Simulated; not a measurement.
# C2HCl2F3: a spread of methods and bases, part 2 of 2

Gaussian basis; the settings change from run to run. The steps go on from the part before.

**7. B97/6-31G**

Set apart from the defaults: a point charge of 1.00 e beside it, the search for lower states set to off.

Input file in.yaml:

```yaml
crystal:
  periodic: [false, false, false]
  atoms:
    - {symbol: F, position_ang: [-0.219016, -1.334750, 1.157113]}
    - {symbol: C, position_ang: [0.179787, -0.765065, 0.020535]}
    - {symbol: F, position_ang: [1.491717, -0.966376, -0.096562]}
    - {symbol: F, position_ang: [-0.430683, -1.366686, -0.989279]}
    - {symbol: C, position_ang: [-0.109666, 0.739518, 0.067645]}
    - {symbol: Cl, position_ang: [-1.826914, 1.018605, 0.310040]}
    - {symbol: Cl, position_ang: [0.490537, 1.517624, -1.388344]}
    - {symbol: H, position_ang: [0.424229, 1.157119, 0.918844]}
basis:
  gaussian: {orbitals: 6-31G, point_charges: [{charge: 1.00, position_ang: [5.984, 0.997, 0.076]}]}
hamiltonian: {xc: {name: B97}}
scf: {lower_state_search: off}
output: {forces: true}
```

Started as:

```console
$ dft run in.yaml --threads 4 --pin off --events-out ev --progress --plain --max-ram 10444MiB
```

Log:

```text
Functional definition: B97
  name "B97"
  cite "Becke, J. Chem. Phys. 107, 8554 (1997) doi:10.1063/1.475007"
  parameter cx = 0.1943
  parameter cx0 = 0.8094
  parameter cx1 = 0.5073
  parameter cx2 = 0.7481
  parameter css0 = 0.1737
  parameter css1 = 2.3487
  parameter css2 = -2.4868
  parameter cos0 = 0.9454
  parameter cos1 = 0.7471
  parameter cos2 = -4.5961
  exchange = spin_sum(e_x_unif_s*poly(b97_u_x, cx0, cx1, cx2)) + cx*exact_x
  correlation = spin_sum(e_c_pw_same_spin*poly(b97_u_same, css0, css1, css2))
      + integral(e_c_pw_opposite_spin*poly(b97_u_opposite, cos0, cos1, cos2))
these checks for a lower state are left out or cut short: stability, starts, cluster_reference, orbital_swaps, neighbouring_geometries, increment
791 factors; integrals over basis functions are off by at most 1.5e-4 eV
mean field evaluation 1: about -35271.7683 eV, gradient 3.8e1 eV
mean field evaluation 2: about -35269.4664 eV, gradient 5.5e1 eV
mean field evaluation 4: about -35274.2173 eV, gradient 1.6e0 eV
mean field evaluation 8: about -35274.3678 eV, gradient 9.4e-2 eV
mean field evaluation 16: about -35274.3678 eV, gradient 2.9e-5 eV
mean field -35274.36778630 eV, -1296.3091063212 hartree, gradient 3.0e-6 eV, S^2 0.000000; 0 other end points of the search recorded, 0 dependent functions left out
the calculation of the forces begins
reference -35274.36780087 eV, -1296.3091068566 hartree; 37, 37 occupied and 36, 36 virtual orbitals, 791 factors
Total energy: -35274.36780087 eV, -1296.3091068566 hartree
Atom 0 at    -0.219016    -1.334750     1.157113 Å, force    -0.716573    -1.030831     2.269540 eV/Å
Atom 1 at     0.179787    -0.765065     0.020535 Å, force    -0.936256     1.996349     0.156382 eV/Å
Atom 2 at     1.491717    -0.966376    -0.096562 Å, force     3.039028    -0.345916    -0.254611 eV/Å
Atom 3 at    -0.430683    -1.366686    -0.989279 Å, force    -1.176415    -1.124954    -2.081003 eV/Å
Atom 4 at    -0.109666     0.739518     0.067645 Å, force     0.852911    -0.935938     1.367951 eV/Å
Atom 5 at    -1.826914     1.018605     0.310040 Å, force    -2.009173     0.385572     0.361414 eV/Å
Atom 6 at     0.490537     1.517624    -1.388344 Å, force     0.923693     1.081684    -1.878020 eV/Å
Atom 7 at     0.424229     1.157119     0.918844 Å, force     0.026418    -0.005396     0.083957 eV/Å
Dipole moment:    -0.024389     0.190758     0.240133 e Å
Checks for a lower state left out: stability, starts, cluster_reference, orbital_swaps, neighbouring_geometries, increment
```

It took 1.6 s on 4 threads of Arm Neoverse V1, shared host.

Largest force 3.069 eV/Å, dipole 1.48 D.

**8. CAM-B3LYP/def2-SVP**

Set apart from the defaults: D3(BJ) dispersion.

Edit in.yaml of step 7 so:

```diff
@@ -12,5 +12,4 @@
 basis:
-  gaussian: {orbitals: 6-31G, point_charges: [{charge: 1.00, position_ang: [5.984, 0.997, 0.076]}]}
-hamiltonian: {xc: {name: B97}}
-scf: {lower_state_search: off}
+  gaussian: {orbitals: def2-SVP}
+hamiltonian: {xc: {name: CAM-B3LYP}, dispersion: d3bj}
 output: {forces: true}
```

The command is unchanged.

Log:

```text
Functional definition: CAM-B3LYP
  name "CAM-B3LYP"
  cite "Yanai, Tew & Handy, Chem. Phys. Lett. 393, 51 (2004) doi:10.1016/j.cplett.2004.06.011"
  cite "Iikura, Tsuneda, Yanai & Hirao, J. Chem. Phys. 115, 3540 (2001) doi:10.1063/1.1383587"
  cite "Becke, Phys. Rev. A 38, 3098 (1988) doi:10.1103/PhysRevA.38.3098"
  cite "Lee, Yang & Parr, Phys. Rev. B 37, 785 (1988) doi:10.1103/PhysRevB.37.785"
  cite "Vosko, Wilk & Nusair, Can. J. Phys. 58, 1200 (1980) doi:10.1139/p80-159"
  parameter alpha = 0.19
  parameter beta = 0.46
  parameter omega = 0.33/bohr
  parameter ac = 0.81
  # Exact exchange under (alpha + beta erf(omega r))/r, Becke's under what is left of 1/r.
  exchange = (1 - alpha - beta)*b88_x + beta*b88_x_sr(omega) + alpha*exact_x + beta*exact_x_lr(omega)
  correlation = (1 - ac)*vwn5_c + ac*lyp_c
1054 factors; integrals over basis functions are off by at most 1.2e-3 eV
263 factors; integrals over basis functions are off by at most 4.9e-6 eV
mean field evaluation 1: about -35265.4048 eV, gradient 4.1e1 eV
mean field evaluation 2: about -35264.6539 eV, gradient 4.9e1 eV
mean field evaluation 4: about -35268.0103 eV, gradient 1.3e0 eV
mean field evaluation 8: about -35268.2366 eV, gradient 5.6e-2 eV
mean field evaluation 16: about -35268.2366 eV, gradient 2.4e-5 eV
mean field -35268.23656147 eV, -1296.0837879648 hartree, gradient 2.4e-5 eV, S^2 0.000000; 0 other end points of the search recorded, 0 dependent functions left out
the calculation of the forces begins
reference -35268.23665442 eV, -1296.0837913805 hartree; 37, 37 occupied and 74, 74 virtual orbitals, 1054 factors
Total energy: -35268.40118617 eV, -1296.0898378110 hartree
Atom 0 at    -0.219016    -1.334750     1.157113 Å, force    -0.006879     0.047189    -0.060287 eV/Å
Atom 1 at     0.179787    -0.765065     0.020535 Å, force     0.079864    -0.078754     0.085688 eV/Å
Atom 2 at     1.491717    -0.966376    -0.096562 Å, force    -0.066827     0.034272    -0.016344 eV/Å
Atom 3 at    -0.430683    -1.366686    -0.989279 Å, force     0.009967     0.068478     0.033777 eV/Å
Atom 4 at    -0.109666     0.739518     0.067645 Å, force    -0.004067    -0.269886    -0.084864 eV/Å
Atom 5 at    -1.826914     1.018605     0.310040 Å, force    -0.268190     0.026368     0.050166 eV/Å
Atom 6 at     0.490537     1.517624    -1.388344 Å, force     0.109806     0.107704    -0.226794 eV/Å
Atom 7 at     0.424229     1.157119     0.918844 Å, force     0.146327     0.064630     0.218658 eV/Å
Dipole moment:     0.081072     0.207125     0.171486 e Å
```

It took 1.7 s on 4 threads of Arm Neoverse V1, shared host.

Largest force 0.283 eV/Å, dipole 1.35 D.

**9. PBE-QIDH/aug-cc-pVTZ**

Options: finite nuclei.

Edit in.yaml of step 8 so:

```diff
@@ -12,4 +12,4 @@
 basis:
-  gaussian: {orbitals: def2-SVP}
-hamiltonian: {xc: {name: CAM-B3LYP}, dispersion: d3bj}
+  gaussian: {orbitals: aug-cc-pVTZ, nuclear_model: gaussian}
+hamiltonian: {xc: {name: PBE-QIDH}}
 output: {forces: true}
```

The command is unchanged.

Log:

```text
Functional definition: PBE-QIDH
  name "PBE-QIDH"
  cite "Brémond, Sancho-García, Pérez-Jiménez & Adamo, J. Chem. Phys. 141, 031101 (2014) doi:10.1063/1.4890314"
  cite "Perdew, Burke & Ernzerhof, Phys. Rev. Lett. 77, 3865 (1996) doi:10.1103/PhysRevLett.77.3865"
  parameter a = 3^(-1/3)
  parameter c = 1/3
  exchange = (1 - a)*pbe_x + a*exact_x
  correlation = (1 - c)*pbe_c + c*(mp2_os + mp2_ss)
2125 factors; integrals over basis functions are off by at most 9.7e-4 eV
mean field evaluation 1: about -35250.2100 eV, gradient 3.8e1 eV
mean field evaluation 2: about -35250.3984 eV, gradient 3.9e1 eV
mean field evaluation 4: about -35252.7741 eV, gradient 3.0e0 eV
mean field evaluation 8: about -35252.8025 eV, gradient 6.9e-2 eV
mean field evaluation 16: about -35252.8025 eV, gradient 4.4e-5 eV
mean field -35252.80250666 eV, -1295.5165969122 hartree, gradient 3.3e-6 eV, S^2 0.000000; 0 other end points of the search recorded, 0 dependent functions left out
15 core orbitals not correlated: weight in the atoms' cores, before any rotation towards them, 1.000 or more for the frozen orbitals, at most 0.000 for the correlated occupied ones
reference -35252.80252516 eV, -1295.5165975919 hartree; 22, 22 occupied and 316, 316 virtual orbitals, 2125 factors
second order -45.02039833 eV of doubles, -0.00000000 eV of singles
the calculation of the forces begins
Total energy: -35267.80932460 eV, -1296.0680872995 hartree
Atom 0 at    -0.219016    -1.334750     1.157113 Å, force     0.114632     0.170072    -0.348852 eV/Å
Atom 1 at     0.179787    -0.765065     0.020535 Å, force     0.021328    -0.100165    -0.000468 eV/Å
Atom 2 at     1.491717    -0.966376    -0.096562 Å, force    -0.399322     0.059394     0.027801 eV/Å
Atom 3 at    -0.430683    -1.366686    -0.989279 Å, force     0.183390     0.179985     0.303192 eV/Å
Atom 4 at    -0.109666     0.739518     0.067645 Å, force     0.089145    -0.073247     0.100098 eV/Å
Atom 5 at    -1.826914     1.018605     0.310040 Å, force     0.160282    -0.050904    -0.051757 eV/Å
Atom 6 at     0.490537     1.517624    -1.388344 Å, force    -0.076234    -0.101890     0.121640 eV/Å
Atom 7 at     0.424229     1.157119     0.918844 Å, force    -0.093222    -0.083246    -0.151654 eV/Å
Dipole moment:     0.078780     0.206129     0.168066 e Å
```

Run time: 44 s. Hardware: 4 threads of Arm Neoverse V1, shared host; peak memory 1.8 GiB.

Largest force 0.405 eV/Å, dipole 1.33 D.

**10. CAM-B3LYP/def2-TZVP**

Set apart from the defaults: D3(BJ) dispersion, relativity set to scalar.

Edit in.yaml of step 9 so:

```diff
@@ -12,4 +12,3 @@
 basis:
-  gaussian: {orbitals: aug-cc-pVTZ, nuclear_model: gaussian}
-hamiltonian: {xc: {name: PBE-QIDH}}
-output: {forces: true}
+  gaussian: {orbitals: def2-TZVP}
+hamiltonian: {xc: {name: CAM-B3LYP}, dispersion: d3bj, pseudopotentials: {relativity: scalar}}
```

Same command.

Log:

```text
Functional definition: CAM-B3LYP
  name "CAM-B3LYP"
  cite "Yanai, Tew & Handy, Chem. Phys. Lett. 393, 51 (2004) doi:10.1016/j.cplett.2004.06.011"
  cite "Iikura, Tsuneda, Yanai & Hirao, J. Chem. Phys. 115, 3540 (2001) doi:10.1063/1.1383587"
  cite "Becke, Phys. Rev. A 38, 3098 (1988) doi:10.1103/PhysRevA.38.3098"
  cite "Lee, Yang & Parr, Phys. Rev. B 37, 785 (1988) doi:10.1103/PhysRevB.37.785"
  cite "Vosko, Wilk & Nusair, Can. J. Phys. 58, 1200 (1980) doi:10.1139/p80-159"
  parameter alpha = 0.19
  parameter beta = 0.46
  parameter omega = 0.33/bohr
  parameter ac = 0.81
  # Exact exchange under (alpha + beta erf(omega r))/r, Becke's under what is left of 1/r.
  exchange = (1 - alpha - beta)*b88_x + beta*b88_x_sr(omega) + alpha*exact_x + beta*exact_x_lr(omega)
  correlation = (1 - ac)*vwn5_c + ac*lyp_c
1398 factors; their error is unknown
269 factors; integrals over basis functions are off by at most 8.1e-6 eV
mean field evaluation 1: about -35362.5319 eV, gradient 4.3e1 eV
mean field evaluation 2: about -35361.8696 eV, gradient 5.1e1 eV
mean field evaluation 4: about -35365.0705 eV, gradient 1.7e0 eV
mean field evaluation 8: about -35365.1424 eV, gradient 5.8e-2 eV
mean field evaluation 16: about -35365.1424 eV, gradient 6.1e-5 eV
mean field -35365.14241736 eV, -1299.6450124834 hartree, gradient 6.1e-5 eV, S^2 0.000000; 0 other end points of the search recorded, 0 dependent functions left out
reference -35365.14253127 eV, -1299.6450166695 hartree; 37, 37 occupied and 198, 198 virtual orbitals, 1398 factors
Total energy: -35365.30706302 eV, -1299.6510631000 hartree
Relativity: scalar
```

Run time: 3.3 s. Hardware: 4 threads of Arm Neoverse V1, shared host; peak memory 0.6 GiB.

**11. All runs side by side**

```csv
level,charge,multiplicity,geometry,functions,energy (eV),time
SVWN5/def2-TZVPP,0,1,shaken,253,-35139.950,1.3 s
wB97/6-31G*,0,1,shaken,115,-35280.992,1.1 s
rPW86-PBE/aug-cc-pVTZ,0,1,"relaxed, point charge",353,-35329.321,13 s
BLYP/def2-mTZVP,-1,2,relaxed,142,-35287.309,4.3 s
rPW86-PBE/aug-cc-pVTZ,1,2,relaxed,353,-35318.353,93 s
B97/6-31G,0,1,"relaxed, point charge",73,-35274.368,1.6 s
CAM-B3LYP/def2-SVP,0,1,relaxed,111,-35268.401,1.7 s
PBE-QIDH/aug-cc-pVTZ,0,1,relaxed,353,-35267.809,44 s
CAM-B3LYP/def2-TZVP,0,1,relaxed,235,-35365.307,3.3 s
```

**12. Summary of results**

What follows sums up all 2 parts.

```
                                         quantity                        value
                                             runs                            9
                                         quickest           wB97/6-31G*, 1.1 s
                                          slowest  rPW86-PBE/aug-cc-pVTZ, 93 s
spread of total energies, same state and geometry                      97.5 eV
                  dipole, same state and geometry               1.33 to 1.35 D
```

In words: Run time spans a factor of 85, from wB97/6-31G* to rPW86-PBE/aug-cc-pVTZ. The jobs differ in tasks and options as well as level. The totals spread over 97 eV; they can't be compared across methods or bases. Some of these runs are scalar-relativistic and others not, which shifts the totals of all-electron atoms past neon by eV; core potentials, where a basis has them, take the core out of the total altogether. At the PBE0-D4/def2-TZVP geometry and in the same state, runs without warnings or point charges leave forces up to 0.40 eV/Å (PBE-QIDH/aug-cc-pVTZ), against 14.3 eV/Å where the atoms were moved.
